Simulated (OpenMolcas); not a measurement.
# Re⁴⁺ among point charges: CASSCF and CASPT2 levels and susceptibility

Aim: the splitting of the states of Re⁴⁺ in the field of 2 point charges, its lowest levels with spin-orbit coupling and its magnetic susceptibility.

Method: state-averaged CASSCF and CASPT2, spin-orbit coupling by RASSI with atomic mean-field integrals. Code: OpenMolcas 26.06.

**1. Starting point**

```
Species                           : Re⁴⁺ (rhenium, Z = 75, 71 electrons)
Basis                             : ANO-RCC-VTZP [8s7p5d3f2g1h], 104 functions
Scalar Hamiltonian                : DKH2, point nucleus
Inactive shells                   : 1s 2s 2p 3s 3p 3d 4s 4p 4d 4f 5s 5p
Active space                      : 3 electrons in 5 orbitals (5d)
Some configurations of this space : 5d³
Orbitals                          : optimised for each spin and parity, averaged over all roots
```

Outer shells as boxes (Hund's rule):

5d3
```
5d [↑ ][↑ ][↑ ][  ][  ]
```

The ion sits among 2 point charges of -1.5 e arranged as a linear pair (D∞h), 1.93 Å from the ion.

The work runs as a chain of OpenMolcas steps in one folder; each step below is one input file. The outputs are cut to the sections that carry results. Labels, J, g values, rates, χT and fits are worked out afterwards by a script from the matrices that RASSI stores. The input lists half of the charges; inversion (Group=XYZ) makes the rest.

**2. GATEWAY and SEWARD: basis and integrals**

Input file a.inp:

```
&GATEWAY
Coord
1

Re 0.0 0.0 0.0
Basis=ANO-RCC-VTZP
Group=XYZ
NoMove
AngMom=0.0 0.0 0.0
AMFI
XField
1 Angstrom 0
0.000000 0.000000 1.930000 -1.500000
&SEWARD
```

Run with:

```sh
OMP_NUM_THREADS=1 MOLCAS_MEM=1689 MOLCAS_PROJECT=a pymolcas a.inp > a.log
```

Log:

```text
Basis set label: RE.ANO-RCC...8S7P5D3F2G1H.

      Electronic valence basis set:
      ------------------
      Associated Effective Charge  75.000000 au
      Associated Actual Charge     75.000000 au
      Nuclear Model: Point charge

      Shell  nPrim  nBasis  Cartesian Spherical Contaminant
         s      24       8        X
         p      21       7        X
         d      15       5                 X
         f      11       3                 X
         g       4       2                 X
         h       2       1                 X
                  Relativistic Douglas-Kroll-Hess integrals:
                    - DKH order of Hamiltonian: 2
                    - DKH order of Properties : 0
                  Atomic mean-field integrals
```

**3. CASSCF: quartets of even parity, 10 roots**

Input file a.inp:

```
&RASSCF
FileOrb=start.orb
Symmetry=1
Spin=4
nActEl=3 0 0
Inactive=15 19
Ras2=5 0
CIRoot=10 10 1
SDav=10
CIMx=300
Iter=120 100
PrWF=0.3
OrbListing=Nothing
MaxOrb=0
>>> COPY $Project.JobIph JOB001
```

Run with:

```sh
OMP_NUM_THREADS=1 MOLCAS_MEM=1689 MOLCAS_PROJECT=a pymolcas a.inp > a.log
```

start.orb holds the contracted functions of the basis, ordered by shell, or the orbitals of the step before.

Log (excerpt; [...] marks lines left out):

```text
[...]
      Number of active orbitals                  5
[...]
      Spin quantum number                      1.5
[...]
      Active orbitals                            5   0
[...]
      Number of CSFs                            10
      Number of root(s) required                10
[...]
      Convergence after 11 iterations
[...]
      Natural orbitals and occupation numbers for root  1
      sym 1:   1.000000   0.947996   0.052004   0.052004   0.947996
      Natural orbitals and occupation numbers for root  2
      sym 1:   1.000000   0.947996   0.052004   0.052004   0.947996
      Natural orbitals and occupation numbers for root  3
      sym 1:   0.976797   0.023203   0.023203   1.000000   0.976797
::    RASSCF root number  1 Total energy: -16676.71591989
::    RASSCF root number  2 Total energy: -16676.71591989
::    RASSCF root number  3 Total energy: -16676.70680474
[...]
::    RASSCF root number  7 Total energy: -16676.65883456
::    RASSCF root number  8 Total energy: -16676.62680303
::    RASSCF root number  9 Total energy: -16676.62680303
::    RASSCF root number 10 Total energy: -16676.55560581
```

**4. Reference wave functions, doublets of even parity, 40 roots**

Input file a.inp:

```
&RASSCF
FileOrb=start.orb
Symmetry=1
Spin=2
nActEl=3 0 0
Inactive=15 19
Ras2=5 0
CIRoot=40 40 1
SDav=40
CIMx=300
Iter=120 100
PrWF=0.3
OrbListing=Nothing
MaxOrb=0
>>> COPY $Project.JobIph JOB002
```

Log (excerpt; [...] marks lines left out):

```text
[...]
      Number of active orbitals                  5
[...]
      Spin quantum number                      0.5
[...]
      Active orbitals                            5   0
[...]
      Number of CSFs                            40
      Number of root(s) required                40
[...]
      Convergence after  8 iterations
[...]
      Natural orbitals and occupation numbers for root  1
      sym 1:   0.142934   0.142934   0.148824   1.670244   0.895064
      Natural orbitals and occupation numbers for root  2
      sym 1:   0.142934   1.670244   0.148824   0.895064   0.142934
      Natural orbitals and occupation numbers for root  3
      sym 1:   0.500000   0.500000  -0.000000   1.000000   1.000000
::    RASSCF root number  1 Total energy: -16676.66658953
::    RASSCF root number  2 Total energy: -16676.66658953
::    RASSCF root number  3 Total energy: -16676.65973622
[...]
::    RASSCF root number 27 Total energy: -16676.55470375
::    RASSCF root number 28 Total energy: -16676.55470375
::    RASSCF root number 29 Total energy: -16676.53139285
::    RASSCF root number 30 Total energy: -16676.53139285
```

**5. State interaction with spin-orbit coupling**

Input file a.inp:

```
&RASSI
NrOfJobIphs=2 10 40
1 2 3 4 5 6 7 8 9 10
1 2 3 4 5 6 7 8 9 10 11 12 13 14 15 16 17 18 19 20 21 22 23 24 25 26 27
28 29 30 31 32 33 34 35 36 37 38 39 40
IphNames
JOB001
JOB002
EJob
SpinOrbit
DIPRint=1.0
SOCoupling=1000.0
Subsets=2
Property=9
'ANGMOM' 1 'ANGMOM' 2 'ANGMOM' 3 'MLTPL  1' 1 'MLTPL  1' 2 'MLTPL  1' 3
'AMFI' 1 'AMFI' 2 'AMFI' 3
SOProperty=3
'ANGMOM' 1 'ANGMOM' 2 'ANGMOM' 3
```

Run with:

```sh
OMP_NUM_THREADS=1 MOLCAS_MEM=1689 MOLCAS_PROJECT=a pymolcas a.inp > a.log
```

Log:

```text
SPIN-FREE ENERGIES:
  (Shifted by EMIN (a.u.) =     -16676.7159198887)

 SF State       Relative EMIN(au)   Rel lowest level(eV)    D:o, cm**(-1)      L_eff

     1             0.0000000000        0.0000000000              0.0000         2.5
     2             0.0000000000        0.0000000000              0.0000         2.5
     3             0.0091151527        0.2480359402           2000.5448         2.8
     4             0.0332726040        0.9053936795           7302.4925         2.9
     5             0.0332726040        0.9053936795           7302.4925         2.9
    11             0.0493303593        1.3423474603          10826.7624         3.4
    12             0.0493303593        1.3423474603          10826.7624         3.4
    13             0.0561836641        1.5288353857          12330.8890         5.0
    14             0.0561836641        1.5288353857          12330.8890         5.0
     6             0.0570853330        1.5533710447          12528.7824         3.0
     7             0.0570853330        1.5533710447          12528.7824         3.0
    15             0.0629984537        1.7142752570          13826.5624         1.6
    16             0.0629984537        1.7142752570          13826.5624         1.6
    17             0.0652948212        1.7767625991          14330.5568         3.9
    18             0.0652948212        1.7767625991          14330.5568         3.9
    19             0.0808114149        2.1989906230          17736.0555         3.8
    20             0.0808114149        2.1989906230          17736.0555         3.8
    21             0.0831006600        2.2612841569          18238.4867         4.4
    22             0.0831006600        2.2612841569          18238.4867         4.4
     9             0.0891168604        2.4249933103          19558.8901         1.7
     8             0.0891168604        2.4249933103          19558.8901         1.7
    23             0.0926151694        2.5201871462          20326.6802         3.7
    24             0.1045420461        2.8447339946          22944.3270         4.5
    25             0.1045420461        2.8447339946          22944.3270         4.5
    26             0.1102562209        3.0002246118          24198.4434         3.0
    27             0.1102562209        3.0002246118          24198.4434         3.0
    28             0.1192900585        3.2460478575          26181.1416         2.2
    29             0.1216070358        3.3090960206          26689.6593         1.1
    30             0.1288848449        3.5071352970          28286.9538         4.3
    31             0.1290812100        3.5124786634          28330.0510         4.7
    32             0.1290812100        3.5124786634          28330.0510         4.7
    33             0.1349530674        3.6722600418          29618.7747         3.9
    34             0.1349530674        3.6722600418          29618.7747         3.9
    35             0.1445369376        3.9330504363          31722.1911         4.6
    36             0.1445369376        3.9330504363          31722.1911         4.6
    10             0.1603140801        4.3623683539          35184.8736         1.3
    37             0.1612161398        4.3869146501          35382.8529         2.7
    38             0.1612161398        4.3869146501          35382.8529         2.7
    39             0.1845270350        5.0212364236          40499.0030         3.3
    40             0.1845270350        5.0212364236          40499.0030         3.3
Eigenvalues of complex Hamiltonian:
   -----------------------------------
  (Shifted by EMIN (a.u.) =     -16676.7159198887)

 SO State       Relative EMIN(au)   Rel lowest level(eV)    D:o, cm**(-1)     J-value

     1            -0.0347656418        0.0000000000              0.0000         1.4
     2            -0.0347656418        0.0000000000              0.0000         1.4
     3            -0.0198701600        0.4053267075           3269.1804         1.7
     4            -0.0198701600        0.4053267075           3269.1804         1.7
     5            -0.0153966428        0.5270573123           4251.0039         2.3
     6            -0.0153966428        0.5270573123           4251.0039         2.3
     7            -0.0042752959        0.8296845787           6691.8574         2.2
     8            -0.0042752959        0.8296845787           6691.8574         2.2
     9             0.0066779280        1.1277369838           9095.8122         2.3
    10             0.0066779280        1.1277369838           9095.8122         2.3
    11             0.0114567657        1.2577757827          10144.6458         3.3
    12             0.0114567657        1.2577757827          10144.6458         3.3
    13             0.0150256931        1.3548912451          10927.9349         3.0
    14             0.0150256931        1.3548912451          10927.9349         3.0
    15             0.0213337908        1.5265433280          12312.4023         3.5
    16             0.0213337908        1.5265433280          12312.4023         3.5
    17             0.0250155517        1.6267291470          13120.4554         2.3
    18             0.0250155517        1.6267291470          13120.4554         2.3
    19             0.0273989612        1.6915850215          13643.5533         2.2
    20             0.0273989612        1.6915850215          13643.5533         2.2
    21             0.0337663419        1.8648502793          15041.0319         1.6
    22             0.0337663419        1.8648502793          15041.0319         1.6
    23             0.0377342588        1.9728227963          15911.8889         3.1
    24             0.0377342588        1.9728227963          15911.8889         3.1
    25             0.0380742927        1.9820755915          15986.5178         2.5
    26             0.0380742927        1.9820755915          15986.5178         2.5
    27             0.0452607907        2.1776301643          17563.7718         1.6
    28             0.0452607907        2.1776301643          17563.7718         1.6
    29             0.0496559194        2.2972277076          18528.3910         2.9
    30             0.0496559194        2.2972277076          18528.3910         2.9
    31             0.0541287747        2.4189403015          19510.0693         2.2
    32             0.0541287747        2.4189403015          19510.0693         2.2
    33             0.0544341322        2.4272495034          19577.0875         2.5
    34             0.0544341322        2.4272495034          19577.0875         2.5
    35             0.0645180581        2.7016471053          21790.2534         1.8
    36             0.0645180581        2.7016471053          21790.2534         1.8
    37             0.0646855750        2.7062054732          21827.0191         2.5
    38             0.0646855750        2.7062054732          21827.0191         2.5
    39             0.0667057167        2.7611763277          22270.3890         2.9
    40             0.0667057167        2.7611763277          22270.3890         2.9
    41             0.0672717075        2.7765777221          22394.6096         1.9
Weights of the five most important spin-orbit-free states for each spin-orbit state.

 SO State  Total energy (au)           Spin-free states, spin, and weights
 -------------------------------------------------------------------------------------------------------
    1        -0.034766       2 1.5  0.2644    1 1.5  0.2644    3 1.5  0.2434   16 0.5  0.0545   15 0.5  0.0545
    2        -0.034766       2 1.5  0.2644    1 1.5  0.2644    3 1.5  0.2434   16 0.5  0.0545   15 0.5  0.0545
    3        -0.019870       2 1.5  0.2972    1 1.5  0.2972    3 1.5  0.2282    4 1.5  0.0525    5 1.5  0.0525
    4        -0.019870       1 1.5  0.2972    2 1.5  0.2972    3 1.5  0.2282    4 1.5  0.0525    5 1.5  0.0525
    5        -0.015397       2 1.5  0.4177    1 1.5  0.4177    3 1.5  0.0519    4 1.5  0.0273    5 1.5  0.0273
    6        -0.015397       2 1.5  0.4177    1 1.5  0.4177    3 1.5  0.0519    4 1.5  0.0273    5 1.5  0.0273
    7        -0.004275       1 1.5  0.3643    2 1.5  0.3643   12 0.5  0.0802   11 0.5  0.0802    4 1.5  0.0426
    8        -0.004275       1 1.5  0.3643    2 1.5  0.3643   12 0.5  0.0802   11 0.5  0.0802    4 1.5  0.0426
    9         0.006678       3 1.5  0.4105    5 1.5  0.1405    4 1.5  0.1405    6 1.5  0.0980    7 1.5  0.0980
   10         0.006678       3 1.5  0.4105    5 1.5  0.1405    4 1.5  0.1405    6 1.5  0.0980    7 1.5  0.0980
   11         0.011457       3 1.5  0.4521    4 1.5  0.1593    5 1.5  0.1593    2 1.5  0.0786    1 1.5  0.0786
   12         0.011457       3 1.5  0.4521    4 1.5  0.1593    5 1.5  0.1593    1 1.5  0.0786    2 1.5  0.0786
```

Time for these steps: 14 s (1 thread, shared host).

Spin-free states, with their symmetry labels:

| state | degeneracy | E (cm-1) | free-ion L (%) |
| --- | --- | --- | --- |
| 4Pi | 2 | 0 | F (72) |
| 4Sigma | 1 | 2001 | F (89) |
| 4Delta | 2 | 7302 | F (100) |
| 2Delta | 2 | 10827 | G (38) |
| 2H | 2 | 12331 | H (100) |
| 4Phi | 2 | 12529 | F (100) |
| 2Pi | 2 | 13827 | P (50) |
| 2Phi | 2 | 14331 | G (63) |
| 2Pi | 2 | 17736 | G (70) |
| 2Gamma | 2 | 18238 | G (53) |
| 4Pi | 2 | 19559 | P (72) |
| 2Sigma | 1 | 20327 | G (86) |
| 2Gamma | 2 | 22944 | H (53) |
| 2Delta | 2 | 24198 | D (51) |
| 2Sigma | 1 | 26181 | D (89) |
| 2Sigma | 1 | 26690 | P (98) |
| 2Sigma | 1 | 28287 | H (68) |
| 2Phi | 2 | 28330 | H (78) |
| 2Pi | 2 | 29619 | H (45) |
| 2Delta | 2 | 31722 | H (84) |
| 4Sigma | 1 | 35185 | P (89) |
| 2Pi | 2 | 35383 | D (42) |
| 2Phi | 2 | 40499 | F (79) |
| 2Delta | 2 | 43342 | D (64) |

With spin-orbit coupling:

| E (cm-1) | Degeneracy | 2S+1 | g |
| --- | --- | --- | --- |
| 0.0 | 2 | 4 | 0.23 0.23 0.81 |
| 3269 | 2 | 4 | 0.00 0.00 4.20 |
| 4251 | 2 | 4 | 0.48 0.48 2.82 |
| 6692 | 2 | 4 | 0.00 0.00 7.42 |
| 9096 | 2 | 4 | 0.00 0.00 3.37 |
| 10145 | 2 | 4 | 1.00 1.43 1.43 |
| 10928 | 2 | 4 | 0.00 0.00 3.29 |
| 12312 | 2 | 4 | 0.52 2.91 2.91 |
| 13120 | 2 | 4 | 0.00 0.00 5.60 |
| 13644 | 2 | 4 | 0.00 0.00 8.82 |
| 15041 | 2 | 2 | 0.00 0.00 8.69 |
| 15912 | 2 | 4 | 0.00 0.00 1.37 |
| 15987 | 2 | 2 | 0.00 0.00 6.13 |
| 17564 | 2 | 2 | 0.18 1.27 1.27 |
| 18528 | 2 | 4 | 0.00 0.00 4.41 |
| 19510 | 2 | 4 | 0.00 0.00 7.82 |
| 19577 | 2 | 2 | 0.00 0.00 2.37 |
| 21790 | 2 | 2 | 0.00 0.00 12.00 |
| 21827 | 2 | 4 | 0.00 0.00 8.06 |
| 22270 | 2 | 2 | 0.00 0.00 3.90 |
| 22395 | 2 | 4 | 0.54 0.54 3.25 |
| 22925 | 2 | 4 | 0.00 0.00 10.88 |
| 24479 | 2 | 2 | 0.44 1.52 1.52 |
| 25018 | 2 | 2 | 0.00 0.00 4.73 |

The table of states holds 24 of 29 computed; the rest, higher up, is left out. Principal g values are given for doublets only; a zero marks a field direction without first-order Zeeman splitting.

Powder χT (cm³ K/mol): 0.02 at 2 K, 0.02 at 5 K, 0.03 at 10 K, 0.03 at 20 K, 0.03 at 50 K, 0.04 at 100 K, 0.04 at 150 K, 0.05 at 200 K, 0.06 at 250 K, 0.07 at 300 K.

**6. CASPT2: IPEA 0.25, imaginary shift 0.1 (closed shells correlated: 5s 5p)**

Input file a.inp:

```
>>> COPY JOB001 $Project.JobIph
&CASPT2
Multistate=10 1 2 3 4 5 6 7 8 9 10
NoMult
Frozen=14 16
IPEA=0.25
Imaginary=0.1
MaxIter=60
WThr=0.0 0.3 0.05
PrWF=0.5
NoMix
>>> COPY JOB002 $Project.JobIph
&CASPT2
Multistate=40 1 2 3 4 5 6 7 8 9 10 11 12 13 14 15 16 17 18 19 20 21 22
23 24 25 26 27 28 29 30 31 32 33 34 35 36 37 38 39 40
NoMult
Frozen=14 16
IPEA=0.25
Imaginary=0.1
MaxIter=60
WThr=0.0 0.3 0.05
PrWF=0.5
NoMix
```

Run with:

```sh
OMP_NUM_THREADS=1 MOLCAS_MEM=1689 MOLCAS_PROJECT=a pymolcas a.inp > a.log
```

Log (excerpt; [...] marks lines left out):

```text
[...]
      Active orbitals                            5   0
[...]
      E2 (Variational):          -0.2481973143
      Total energy:          -16676.9641172031
[...]
::    CASPT2 Root  1     Total energy: -16676.96411720
::    CASPT2 Root  2     Total energy: -16676.96411720
[...]
::    CASPT2 Root 27     Total energy: -16676.81890979
::    CASPT2 Root 28     Total energy: -16676.81890979
::    CASPT2 Root 29     Total energy: -16676.79862456
::    CASPT2 Root 30     Total energy: -16676.79862512
```

Time for this run: 17 s (1 thread, shared host).

SS-CASPT2: lowest energy less the reference's lowest, -0.2482 hartree; reference weights 0.932 to 0.963.

Spin-free states, with their symmetry labels:

| state | degeneracy | E (cm-1) | free-ion L (%) |
| --- | --- | --- | --- |
| 4Pi | 2 | 0 | F (72) |
| 4Sigma | 1 | 1985 | F (89) |
| 4Delta | 2 | 7962 | F (100) |
| 2Delta | 2 | 8865 | G (38) |
| 2H | 2 | 10860 | H (100) |
| 2Pi | 2 | 11131 | P (50) |
| 2Phi | 2 | 12166 | G (63) |
| 4Phi | 2 | 12277 | F (100) |
| 2Pi | 2 | 15765 | G (70) |
| 2Gamma | 2 | 15963 | G (53) |
| 2Sigma | 1 | 18038 | G (86) |
| 4Pi | 2 | 18056 | P (72) |
| 2Sigma | 1 | 20813 | P (98) |
| 2Gamma | 2 | 21386 | H (53) |
| 2Delta | 2 | 21969 | D (51) |
| 2Sigma | 1 | 22854 | D (89) |
| 2Sigma | 1 | 25315 | H (68) |
| 2Phi | 2 | 26170 | H (78) |
| 2Pi | 2 | 26787 | H (45) |
| 2Delta | 2 | 29292 | H (84) |
| 2Pi | 2 | 31869 | D (42) |
| 4Sigma | 1 | 33706 | P (89) |
| 2Phi | 2 | 36321 | F (79) |
| 2Delta | 2 | 38419 | D (64) |

With spin-orbit coupling:

```
E (cm-1)  Degeneracy  2S+1                g
       0           2     4   0.38 0.38 0.73
    3600           2     4   0.00 0.00 4.23
    4510           2     4   0.42 0.42 2.95
    6760           2     4   0.00 0.00 7.29
    9390           2     4   0.00 0.00 3.15
   10540           2     4   1.42 2.44 2.44
   10970           2     4   0.00 0.00 3.38
   12920           2     4   0.89 1.90 1.90
   13150           2     2   0.00 0.00 8.41
   13470           2     4   0.00 0.00 5.54
   13920           2     2   0.00 0.00 8.68
   15100           2     2   0.00 0.00 6.22
   15860           2     2   0.15 1.33 1.33
   16040           2     4   0.00 0.00 1.75
   18310           2     4   0.00 0.00 4.40
   18400           2     2   0.00 0.00 2.10
   19190           2     4   0.00 0.00 7.85
   20410           2     4   0.28 0.28 2.93
   20780           2     2  0.00 0.00 12.00
   20830           2     2   0.00 0.00 3.93
   21480           2     4   0.00 0.00 8.14
   22490           2     4  0.00 0.00 10.64
   23020           2     2   0.55 1.57 1.57
   23860           2     2   0.00 0.00 4.86
```

Powder χT (cm³ K/mol): 0.03 at 2 K, 0.03 at 5 K, 0.03 at 10 K, 0.03 at 20 K, 0.03 at 50 K, 0.04 at 100 K, 0.05 at 150 K, 0.05 at 200 K, 0.06 at 250 K, 0.07 at 300 K.

**7. The methods side by side**

A. CASSCF
B. SS-CASPT2, IPEA 0.25, imaginary shift 0.1 (closed shells correlated: 5s 5p)

| method | ground state | first state of that spin (cm-1) | first gap with spin-orbit (cm-1) | χT at 300 K |
| --- | --- | --- | --- | --- |
| A | 4Pi | 4Sigma 2001 | 3269.2 | 0.07 |
| B | 4Pi | 4Sigma 1985 | 3601.3 | 0.07 |

**8. Outcome**

| quantity | value |
| --- | --- |
| method | SS-CASPT2, IPEA 0.25, imaginary shift 0.1 (closed shells correlated: 5s 5p) |
| spin-free ground state | 4Pi, 2-fold in its orbital part |
| first state of the same spin within the active space | 4Sigma at 1990 cm⁻¹ |
| lowest level | 2-fold, g = 0.38, 0.38, 0.73 |
| next level | 3601.3 cm⁻¹ |
| χT at 300 K | 0.07 cm³ K/mol |
| effective moment at 300 K | 0.73 μB |

Cost by method:

| method | time of its own steps | time with the reference |
| --- | --- | --- |
| A. CASSCF | 14 s | 14 s |
| B. SS-CASPT2, IPEA 0.25, imaginary shift 0.1, +5s 5p | 17 s | 30 s |

Times are of one thread on a shared host.

The spin-free ground state (4Pi) comes to 72 % from free-ion F terms and keeps the highest spin of the shell. χT at 300 K is 0.07, against 1.88 cm³ K/mol for the spin alone, so orbital moment, zero-field splitting or mixing of spin states lowers it. CASPT2 does not keep the components of a term degenerate, and the means are used. Point charges leave out covalency, so the field and the spin state can differ from those of real complexes. Point charges carry no covalency, so the field is a model and not that of real ligands.

Run times: of two timed runs behind this, the shorter took 14 s of wall time and the longer 17 s, on one thread (processor not recorded).
